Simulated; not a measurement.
# MoRh (Pmma): reference runs, part 2 of 2

The steps go on from the part before.

## (3) Single point, PBEsol (atoms moved at random, drawn with an rms of 0.05 Å)

Contents of input.yaml:

```yaml
crystal:
  lattice:
    - [4.41579102, 0.0, 0.0]
    - [0.0, 2.73491407, 0.0]
    - [0.0, 0.0, 4.8131627]
  atoms:
    - { symbol: Rh, position: [0.249118, 0.491413, 0.325923] }
    - { symbol: Rh, position: [0.750597, 0.521356, 0.670509] }
    - { symbol: Mo, position: [0.239021, 0.022224, 0.827021] }
    - { symbol: Mo, position: [0.74905, 0.00026, 0.172861] }
kpoints:
  mp_grid: { grid: [6, 10, 6] }
scf:
  occupations: { method: fermi_dirac, width: 0.05 }
hamiltonian:
  xc: pbesol
  pseudopotentials: { kind: all_electron, lapw: { basis_error: 0.001 } }
output:
  forces: true
  stress: true
  eigenvalues: true
  populations: true
```

Potentials or basis: all-electron LAPW, scalar-relativistic.

Started as:

```sh
> dft run input.yaml --threads 2 --pin off --max-ram 8192MiB --backend cpu --events-out ev --progress --plain --runs-dir out
```

What it wrote:

```text
Warning: RAYON_NUM_THREADS=2 ignored (pool sized by the plan → 2); use --threads N
Rh: projections on atomic orbitals take those of the free atom 1s2 2s2 2p6 3s2 3p6 3d10 4s2 4p6 4d8 5s1, of charge +0.00 (hamiltonian.pseudopotentials.projection_atoms)
Mo: projections on atomic orbitals take those of the free atom 1s2 2s2 2p6 3s2 3p6 3d10 4s2 4p6 4d5 5s1, of charge +0.00 (hamiltonian.pseudopotentials.projection_atoms)
LAPW: plane waves up to 8.475 Å⁻¹, error target 1.0e-3 eV per atom; small_component_spin mean_spin; Mo in spheres of 1.310 Å, 30 of its electrons in bands, Dirac shells []; Rh in spheres of 1.351 Å, 27 of its electrons in bands, Dirac shells [] (how accurate: hamiltonian.pseudopotentials.lapw.basis_error, Limitations)
Engine: dft, aarch64-unknown-linux-gnu
Pseudopotentials: kind: all_electron
Pseudopotential: Rh, LAPW, valence charge 27, lapw/all_electron/scalar/gaussian/Rh, Koelling and Harmon's equation, gaussian nucleus
Pseudopotential: Mo, LAPW, valence charge 30, lapw/all_electron/scalar/gaussian/Mo, Koelling and Harmon's equation, gaussian nucleus
Functional definition: PBEsol
  exchange = pbesol_x
  correlation = pbesol_c
Crystal: 4 atoms, lattice volume = 58.128 Å³
Basis set: ecut = 273.62469403770245 eV, 609 PW (Γ), exchange–correlation at level 2
Bands: 69, of which v1, the nominal top of the filled ones, is band 57 counted from 1 (56 counted from 0)
Symmetry: 1 space group operations
Space group: P1 (ITA 1), of the structure as read, at distance tolerance 3.9e-5 Å
k-points: 184 of 360 (time reversal used)
Non-local potential: Rh, projectors of the file, none
Non-local potential: Mo, projectors of the file, none
Initial density: superposition of atomic densities (chi_scale 0.1, normalization cell, long waves kept (reshape's long-wave potential 0.00 eV rms))
Initial wavefunctions: plane waves of lowest kinetic energy (no species holds an atomic orbital)
Functional: x = pbesol(κ = 0.804, μ = 0.12345679012345678), c = pbesol(β = 0.046)
iter 1 solved again at ethr=1.03e-3 eV; its pass at ethr=1.00e-1 eV (dr2=1.17e0 eV) is discarded
SCF iter   1: F=—  HF=-480488.290010 eV  |F-HF|=—  |Δ(HF+E_count)|=         —  Δρ=5.39e-2  dr2=1.17e0  ethr=1.03e-3  ⟨swp⟩=2.0  Hψ=78599  notcnv=0
preconditioner: auto → Kerker (q_TF=auto, 3.052 Å⁻¹)  [metal: Δε(μ)=0.004 eV  Ē_g=8.406 eV  σ=0.050 eV  W_gap=0.02  n_scr=34 (ndim 8)  ℏωp=26.7 eV  f_vac=0.000  D(μ)=3.85/eV (n_scr^D=38)]
SCF iter   2: F=—  HF=-480486.314963 eV  |F-HF|=—  |Δ(HF+E_count)|=    1.98e0  Δρ=4.23e-2  dr2=2.06e0  ethr=1.03e-3  ⟨swp⟩=2.6  Hψ=39520  notcnv=0
SCF iter   3: F=—  HF=-480486.233293 eV  |F-HF|=—  |Δ(HF+E_count)|=   8.17e-2  Δρ=3.39e-2  dr2=1.45e0  ethr=1.03e-3  ⟨swp⟩=2.2  Hψ=34662  notcnv=0
SCF iter   4: F=—  HF=-480485.804458 eV  |F-HF|=—  |Δ(HF+E_count)|=   4.29e-1  Δρ=1.47e-2  dr2=1.68e-1  ethr=1.03e-3  ⟨swp⟩=2.0  Hψ=34592  notcnv=0
iter 5 solved again at ethr=1.09e-5 eV; its pass at ethr=1.47e-4 eV (dr2=1.24e-2 eV) is discarded
SCF iter   5: F=—  HF=-480485.779791 eV  |F-HF|=—  |Δ(HF+E_count)|=         —  Δρ=4.07e-3  dr2=1.24e-2  ethr=1.09e-5  ⟨swp⟩=2.0  Hψ=63165  notcnv=0
the basis was enlarged: its passes take 679.4 KiB over the memory plan, 2 of 2 planned eigensolver slots
SCF iter   6: F=—  HF=-480485.780485 eV  |F-HF|=—  |Δ(HF+E_count)|=   6.94e-4  Δρ=1.50e-3  dr2=2.51e-3  ethr=1.08e-5  ⟨swp⟩=2.0  Hψ=37266  notcnv=0
SCF iter   7: F=—  HF=-480485.781271 eV  |F-HF|=—  |Δ(HF+E_count)|=   7.86e-4  Δρ=2.15e-3  dr2=8.70e-3  ethr=2.20e-6  ⟨swp⟩=2.0  Hψ=37271  notcnv=0  recentre
SCF iter   8: F=—  HF=-480485.780229 eV  |F-HF|=—  |Δ(HF+E_count)|=   1.04e-3  Δρ=8.63e-4  dr2=9.80e-4  ethr=2.20e-6  ⟨swp⟩=2.0  Hψ=35898  notcnv=0
SCF iter   9: F=—  HF=-480485.780140 eV  |F-HF|=—  |Δ(HF+E_count)|=   8.83e-5  Δρ=4.26e-4  dr2=2.79e-4  ethr=8.60e-7  ⟨swp⟩=2.0  Hψ=36932  notcnv=0
SCF iter  10: F=—  HF=-480485.780089 eV  |F-HF|=—  |Δ(HF+E_count)|=   5.09e-5  Δρ=1.67e-4  dr2=2.38e-5  ethr=2.44e-7  ⟨swp⟩=2.0  Hψ=37266  notcnv=0
SCF iter  11: F=—  HF=-480485.780086 eV  |F-HF|=—  |Δ(HF+E_count)|=   2.93e-6  Δρ=4.69e-5  dr2=2.54e-6  ethr=2.09e-8  ⟨swp⟩=2.0  Hψ=37266  notcnv=0
SCF iter  12: F=—  HF=-480485.780086 eV  |F-HF|=—  |Δ(HF+E_count)|=   4.85e-7  Δρ=1.93e-5  dr2=3.28e-7  ethr=2.23e-9  ⟨swp⟩=2.0  Hψ=37266  notcnv=0
SCF iter  13: F=-480485.780086 eV  HF=-480485.780086 eV  |F-HF|=5.48e-8  |Δ(HF+E_count)|=   5.79e-8  Δρ=6.75e-6  dr2=3.86e-8  ethr=2.87e-10  ⟨swp⟩=2.0  Hψ=37266  notcnv=0
SCF 1 converged in 13 iterations: F = -480485.780086 eV  dr2 = 3.86e-8
SCF converged after 13 iterations
Free energy (F): -480485.780086 eV
Harris-Foulkes:  -480485.780086 eV  (|F-HF|=5.48e-8)
Internal energy: -480485.746913 eV  (E = F + TS)
E sigma→0 (E₀):  -480485.763500 eV
Entropy (-TS):   -0.033172 eV (-8.293 meV/atom)
Fermi energy:    23.871551 eV
--- Per-component energies (eV) ---
  E_band       = -13684.391165
  E_kinetic    = 499295.817206
  E_xc         = -14054.668663
  E_electrostatic = -965726.895456  (all electrons and nuclei)
  E_smearing   = -0.033172  (= −TS)
  E_closure    = 0.000000  (closes the sum)
  E_atoms      = -480445.161691  (free atoms, spherical and without spin; not in F)
  Σ components = -480485.780086   (vs F -480485.780086, Δ=0.00e0)
  Basis errors (estimates in eV, not in F): energy 2.4e-4 per atom: plane waves 2.0e-4 (1.1e-4 summed), levels above the bands 1.2e-100, relativity 2.1e-8, radial functions 4.1e-5, core shells 5.4e-7; eigenvalues (radial functions only) 1.2e-6; not estimated: angular momenta, meshes, grids; target (lapw.basis_error) 1.0e-3; muffin-tin radii Mo 1.310 Å, Rh 1.351 Å
--- Forces (eV/Å), atoms counted from 1 ---
  atom   1  Rh     0.00167545     0.35934624    -0.07394784
  atom   2  Rh    -0.32307883    -0.21004516     0.19044888
  atom   3  Mo     0.24446273    -0.20834374     0.11077913
  atom   4  Mo     0.07694170     0.05904212    -0.22727366
  max |Σ_I F_I| component: 6.51e-6 eV/Å
--- Stress (GPa, compression-positive) ---
       -5.332670       0.085597       0.410572
        0.085597      -4.366121       0.185526
        0.410572       0.185526      -5.802855
  P = ⅓ Tr σ = -5.1672 GPa (-51.672 kbar)
--- Band table (eV; the first three rows and the last of 184) ---
  k-point 0: bands = ["-351.4671", "-351.4628", "-351.4599", "-351.4570", "-351.4458", "-351.4425", "-272.8714", "-272.8713", "-272.8683", "-272.8630", "-272.8587", "-272.8548", "-272.8434", "-272.8424", "-272.8417", "-272.8349", "-193.6350", "-193.6313", "-193.6302", "-193.6260", "-193.6232", "-193.6202", "-193.6099", "-193.6068", "-193.6053", "-193.6016", "-54.6381", "-54.6100", "-36.9022", "-36.8024", "-22.6619", "-22.5929", "-22.5007", "-22.4693", "-22.3619", "-22.3341", "-11.1960", "-11.1069", "-10.8517", "-10.6706", "-10.4984", "-10.4240", "16.4406", "18.2890", "18.3749", "18.8523", "18.9983", "21.4169", "21.4949", "21.6913", "21.7565", "22.1413", "22.3406", "22.5141", "22.6265", "23.0189", "23.0773", "23.4989", "25.3211", "26.0030", "26.3889", "26.5443", "26.9792", "27.2664", "28.5210", "30.3607", "33.7628", "34.8340", "35.3445"]
  k-point 1: bands = ["-351.4671", "-351.4628", "-351.4599", "-351.4570", "-351.4458", "-351.4425", "-272.8714", "-272.8713", "-272.8683", "-272.8630", "-272.8587", "-272.8548", "-272.8434", "-272.8424", "-272.8417", "-272.8349", "-193.6350", "-193.6313", "-193.6302", "-193.6260", "-193.6232", "-193.6202", "-193.6099", "-193.6068", "-193.6053", "-193.6016", "-54.6380", "-54.6100", "-36.9025", "-36.8026", "-22.6609", "-22.5903", "-22.4994", "-22.4700", "-22.3616", "-22.3343", "-11.1960", "-11.1086", "-10.8614", "-10.6715", "-10.4992", "-10.4239", "16.6876", "18.4462", "18.4901", "19.0028", "19.0354", "21.1855", "21.4751", "21.8316", "21.9028", "22.0623", "22.4186", "22.4528", "22.5636", "22.7016", "22.9489", "23.3171", "24.2562", "26.2421", "26.4138", "26.6768", "27.0911", "27.2928", "27.4591", "31.9981", "33.6396", "34.5853", "34.9725"]
  k-point 2: bands = ["-351.4671", "-351.4628", "-351.4599", "-351.4570", "-351.4458", "-351.4425", "-272.8714", "-272.8713", "-272.8683", "-272.8630", "-272.8587", "-272.8548", "-272.8434", "-272.8424", "-272.8417", "-272.8349", "-193.6350", "-193.6313", "-193.6302", "-193.6260", "-193.6232", "-193.6202", "-193.6099", "-193.6068", "-193.6053", "-193.6016", "-54.6379", "-54.6102", "-36.9031", "-36.8030", "-22.6590", "-22.5850", "-22.4968", "-22.4714", "-22.3610", "-22.3347", "-11.1960", "-11.1115", "-10.8814", "-10.6732", "-10.5008", "-10.4238", "17.3601", "18.6304", "18.8735", "18.9737", "19.5424", "20.6926", "21.5300", "21.6293", "21.7311", "22.0269", "22.2569", "22.3270", "22.3862", "22.7411", "22.8245", "23.0042", "23.6596", "25.5193", "25.6572", "26.0673", "26.3940", "27.3485", "29.3017", "32.9306", "33.3163", "34.4764", "35.3498"]
  k-point 183: bands = ["-351.4671", "-351.4628", "-351.4599", "-351.4570", "-351.4458", "-351.4425", "-272.8714", "-272.8713", "-272.8683", "-272.8630", "-272.8587", "-272.8548", "-272.8434", "-272.8424", "-272.8417", "-272.8349", "-193.6350", "-193.6313", "-193.6302", "-193.6259", "-193.6232", "-193.6202", "-193.6099", "-193.6068", "-193.6053", "-193.6016", "-54.5953", "-54.5911", "-36.7491", "-36.7348", "-22.6880", "-22.6837", "-22.6077", "-22.5970", "-22.4424", "-22.4261", "-11.3853", "-11.3724", "-11.0916", "-11.0642", "-10.6617", "-10.6083", "18.3477", "18.4022", "18.4410", "18.4655", "19.7928", "19.8130", "19.9200", "19.9322", "22.6001", "22.7289", "24.0328", "24.2649", "24.3815", "24.4171", "25.3213", "25.3782", "25.5919", "25.6109", "26.9981", "27.0248", "27.6701", "27.8478", "28.3243", "28.4135", "34.1606", "34.4520", "35.1832"]
--- Löwdin populations: 4 sites ---
  site symbol       q [e]
     0     Rh     44.8760
     1     Rh     44.8760
     2     Mo     41.9686
     3     Mo     41.9696
  spilling = 0.001781 (of n_electrons = 174.000000)
```

populations.tsv:

```text
# site	symbol	l	j	q
# orbitals = lowdin
# n_electrons = 174.000000
# spilling = 0.001781
# projection_atom_Rh: 1s2 2s2 2p6 3s2 3p6 3d10 4s2 4p6 4d8 5s1
# projection_atom_Mo: 1s2 2s2 2p6 3s2 3p6 3d10 4s2 4p6 4d5 5s1
0	Rh	0_1S	-	1.999996
0	Rh	0_2S	-	1.999843
0	Rh	0_3S	-	1.997402
0	Rh	0_4S	-	1.959296
0	Rh	0_5S	-	0.785283
0	Rh	1_2P	-	5.999999
0	Rh	1_3P	-	5.999953
0	Rh	1_4P	-	5.993818
0	Rh	2_3D	-	9.999988
0	Rh	2_4D	-	8.140419
1	Rh	0_1S	-	1.999996
1	Rh	0_2S	-	1.999843
1	Rh	0_3S	-	1.997409
1	Rh	0_4S	-	1.959388
1	Rh	0_5S	-	0.784925
1	Rh	1_2P	-	5.999999
1	Rh	1_3P	-	5.999953
1	Rh	1_4P	-	5.993846
1	Rh	2_3D	-	9.999988
1	Rh	2_4D	-	8.140662
2	Mo	0_1S	-	1.999996
2	Mo	0_2S	-	1.999829
2	Mo	0_3S	-	1.996996
2	Mo	0_4S	-	1.947391
2	Mo	0_5S	-	0.795544
2	Mo	1_2P	-	5.999999
2	Mo	1_3P	-	5.999928
2	Mo	1_4P	-	5.988443
2	Mo	2_3D	-	9.999977
2	Mo	2_4D	-	5.240469
3	Mo	0_1S	-	1.999996
3	Mo	0_2S	-	1.999829
3	Mo	0_3S	-	1.996989
3	Mo	0_4S	-	1.947278
3	Mo	0_5S	-	0.795848
3	Mo	1_2P	-	5.999999
3	Mo	1_3P	-	5.999928
3	Mo	1_4P	-	5.988412
3	Mo	2_3D	-	9.999977
3	Mo	2_4D	-	5.241297
```

It took 6 min on 2 threads of Arm Neoverse V1, shared host; peak memory 1.6 GiB.

Results:

```yaml
Free_energy: -480485.7801 eV
Pressure: -5.2 GPa
Largest_force: 0.430 eV/Å
Band_gap_on_the_k_mesh: none (metal or under the smearing width)
```

Forces in eV/Å, atoms in the order of the input:
```
Rh   0.002  0.359 -0.074
Rh  -0.323 -0.210  0.190
Mo   0.244 -0.208  0.111
Mo   0.077  0.059 -0.227
```

Stress tensor (GPa, compression positive):
```
-5.33  0.09  0.41
 0.09 -4.37  0.19
 0.41  0.19 -5.80
```

Levels at points of the mesh, in eV from the Fermi level:
| k point | band 53 | band 54 | band 55 | band 56 | band 57 | band 58 | band 59 | band 60 | band 61 | band 62 |
| --- | --- | --- | --- | --- | --- | --- | --- | --- | --- | --- |
| (0.00, 0.00, 0.00) | -1.53 | -1.36 | -1.25 | -0.85 | -0.79 | -0.37 | 1.45 | 2.13 | 2.52 | 2.67 |
| (0.00, 0.00, -0.50) | -1.71 | -1.69 | -1.29 | -1.04 | -0.92 | -0.88 | -0.39 | 0.96 | 1.45 | 1.87 |
| (0.00, -0.50, 0.00) | -1.99 | -1.05 | -1.00 | -0.76 | -0.46 | 0.71 | 1.51 | 2.03 | 3.10 | 3.24 |
| (0.00, -0.50, -0.50) | -1.15 | -1.06 | -0.85 | -0.26 | 1.29 | 1.49 | 1.55 | 3.11 | 3.28 | 3.54 |
| (-0.50, 0.00, 0.00) | -1.92 | -1.85 | -1.07 | -0.97 | 0.69 | 0.77 | 1.28 | 1.35 | 1.98 | 2.00 |
| (-0.50, 0.00, -0.50) | -1.69 | -1.66 | -1.42 | -1.33 | -0.97 | -0.91 | 1.22 | 1.34 | 1.48 | 1.56 |
| (-0.50, -0.50, 0.00) | -1.49 | -1.46 | -1.33 | -1.25 | -0.06 | 0.16 | 1.32 | 1.34 | 3.38 | 3.44 |
| (-0.50, -0.50, -0.50) | 0.16 | 0.39 | 0.51 | 0.55 | 1.45 | 1.51 | 1.72 | 1.74 | 3.13 | 3.15 |
